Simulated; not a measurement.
# WH+ (septet): correlated methods under varied settings at distance W1–H2 = 2.209 Å

What do other methods and options give for WH+ (septet) at this geometry, and how long do they take?

The runs use an electronic-structure code, Gaussian basis; the settings change from run to run.

31 further runs of the same task are left out: 29 that didn't finish, 2 set aside as unsound or not needed.

## 1. The system

The geometry derives from a PBE0/def2-TZVP stationary point (not a proven minimum). One bond is set to the value named and the two fragments are kept rigid. No spin-orbit coupling is included. Elements past krypton take def2 core potentials.

2 atoms, charge 1, spin multiplicity 7.

Atoms are counted from 1 here; the program's logs count them from 0.

Bond lengths: W1–H2 2.209 Å.

## 2. CISD/def2-SVPD

in.yaml

```yaml
crystal:
  periodic: [false, false, false]
  atoms:
    - {symbol: W, position_ang: [0.000000, 0.000000, 0.000000]}
    - {symbol: H, position_ang: [0.000000, 0.000000, 2.209000]}
basis:
  gaussian: {orbitals: def2-SVPD}
total_charge: 1
magnetization: {spin_polarized: false, initial_magnetization: 6}
correlation: {active_space: {ras: {orbitals: [0, 6, 33], electrons: 6, max_holes: 2, max_particles: 2}, fixed_orbitals: true}}
```

The run is started by

```bash
$ dft run in.yaml --threads 1 --pin off --events-out ev --progress --plain --max-ram 2393MiB
```

The program printed:

```text
Functional definition: HF
  name "HF"
  cite "Fock, Z. Phys. 61, 126 (1930) doi:10.1007/BF01340294"
  parent pbe
  exchange = exact_x
  correlation = 0
399 factors; integrals over basis functions are off by at most 1.5e-3 eV
mean field evaluation 1: about -1810.1410 eV, gradient 1.7e1 eV
mean field evaluation 2: about -1810.1454 eV, gradient 1.7e1 eV
mean field evaluation 4: about -1812.1432 eV, gradient 2.7e0 eV
mean field evaluation 8: about -1812.2023 eV, gradient 1.2e-3 eV
mean field evaluation 16: about -1811.2870 eV, gradient 5.1e-5 eV
mean field evaluation 32: about -1812.2029 eV, gradient 7.9e-2 eV
mean field evaluation 64: about -1812.1936 eV, gradient 3.0e-1 eV
mean field evaluation 96: about -1812.2020 eV, gradient 1.4e-1 eV
mean field -1812.20233356 eV, -66.5972074035 hartree, gradient 3.4e-6 eV, S^2 12.000000; 14 other end points of the search recorded, 0 dependent functions left out
reference -1812.20233356 eV, -66.5972074035 hartree; 10, 4 occupied and 33, 39 virtual orbitals, 399 factors
state -1813.47639607 eV, -66.6440283371 hartree
Total energy: -1813.47639607 eV, -66.6440283371 hartree
```

Wall time 2.1 s (1 thread of Arm Neoverse N1, shared host).

From the report: 2,014 determinants.

## 3. HF/def2-TZVP

in.yaml

```yaml
crystal:
  periodic: [false, false, false]
  atoms:
    - {symbol: W, position_ang: [0.000000, 0.000000, 0.000000]}
    - {symbol: H, position_ang: [0.000000, 0.000000, 2.209000]}
basis:
  gaussian: {orbitals: def2-TZVP, fitting: {mean_field: def2-universal-jkfit}}
total_charge: 1
magnetization: {spin_polarized: true, initial_magnetization: 6}
hamiltonian: {xc: hf}
output: {orbitals: {seedname: orbitals}}
```

Launched as before.

The program printed:

```text
Functional definition: HF
  name "HF"
  cite "Fock, Z. Phys. 61, 126 (1930) doi:10.1007/BF01340294"
  parent pbe
  exchange = exact_x
  correlation = 0
245 factors; integrals over basis functions are off by at most 9.5e-1 eV
mean field evaluation 1: about -1810.4904 eV, gradient 1.6e1 eV
mean field evaluation 2: about -1812.1598 eV, gradient 6.1e0 eV
mean field evaluation 4: about -1812.5022 eV, gradient 5.0e-1 eV
mean field evaluation 8: about -1811.4658 eV, gradient 3.6e0 eV
mean field evaluation 16: about -1812.3255 eV, gradient 5.5e0 eV
mean field evaluation 32: about -1812.0493 eV, gradient 1.4e0 eV
mean field evaluation 64: about -1811.5096 eV, gradient 2.8e0 eV
mean field evaluation 96: about -1811.2859 eV, gradient 2.5e-1 eV
mean field evaluation 128: about -1812.5022 eV, gradient 5.0e-1 eV
mean field -1812.50703376 eV, -66.6084049292 hartree, gradient 1.1e-5 eV, S^2 12.004874; 4 other end points of the search recorded, 0 dependent functions left out
reference -1812.50703376 eV, -66.6084049292 hartree; 10, 4 occupied and 36, 42 virtual orbitals, 245 factors
Total energy: -1812.50703376 eV, -66.6084049292 hartree
```

Wall time 0.93 s (1 thread of Arm Neoverse N1, shared host).

From the report: ⟨S²⟩ of the determinant 12.005 (pure septet: 12.00).

## 4. CISD/def2-TZVP

in.yaml

```yaml
crystal:
  periodic: [false, false, false]
  atoms:
    - {symbol: W, position_ang: [0.000000, 0.000000, 0.000000]}
    - {symbol: H, position_ang: [0.000000, 0.000000, 2.209000]}
basis:
  gaussian: {orbitals: def2-TZVP}
total_charge: 1
magnetization: {spin_polarized: false, initial_magnetization: 6}
correlation: {active_space: {ras: {orbitals: [4, 6, 36], electrons: 14, max_holes: 2, max_particles: 2}, fixed_orbitals: true}}
output: {forces: true}
```

Launched as before.

The program printed, shortened:

```text
Functional definition: HF
  name "HF"
  cite "Fock, Z. Phys. 61, 126 (1930) doi:10.1007/BF01340294"
  parent pbe
[...]
420 factors; integrals over basis functions are off by at most 1.3e-3 eV
[...]
mean field -1812.37581820 eV, -66.6035828463 hartree, gradient 2.2e-6 eV, S^2 12.000000; 12 other end points of the search recorded, 0 dependent functions left out
reference -1812.37581820 eV, -66.6035828463 hartree; 10, 4 occupied and 36, 42 virtual orbitals, 420 factors
state -1817.93045503 eV, -66.8077119847 hartree
[...]
Total energy: -1817.93045503 eV, -66.8077119847 hartree
Atom 0 at     0.000000     0.000000     0.000000 Å, force     0.000000    -0.000000     0.442364 eV/Å
Atom 1 at     0.000000     0.000000     2.209000 Å, force    -0.000000     0.000000    -0.442364 eV/Å
Dipole moment:    -0.000000     0.000000     0.237987 e Å
```

It took 81 s on 1 thread of Arm Neoverse N1, shared host; peak memory 0.28 GiB.

From the report: 460,049 determinants.

## 5. The runs in one table

| level | correlated | functions | energy (eV) | time |
| --- | --- | --- | --- | --- |
| CISD/def2-SVPD | outside noble gas | 43 | -1813.4764 | 2.1 s |
| HF/def2-TZVP |  | 46 | -1812.5070 | 0.93 s |
| CISD/def2-TZVP | all | 46 | -1817.9305 | 81 s |

## 6. Results

| quantity | value |
| --- | --- |
| runs | 3 |
| quickest | HF/def2-TZVP, 0.93 s |
| slowest | CISD/def2-TZVP, 81 s |

Total energies in different bases, with other cores or another treatment of relativity can't be set against each other. CISD/def2-TZVP took 87 times as long as HF/def2-TZVP; the jobs differ in more than the method.
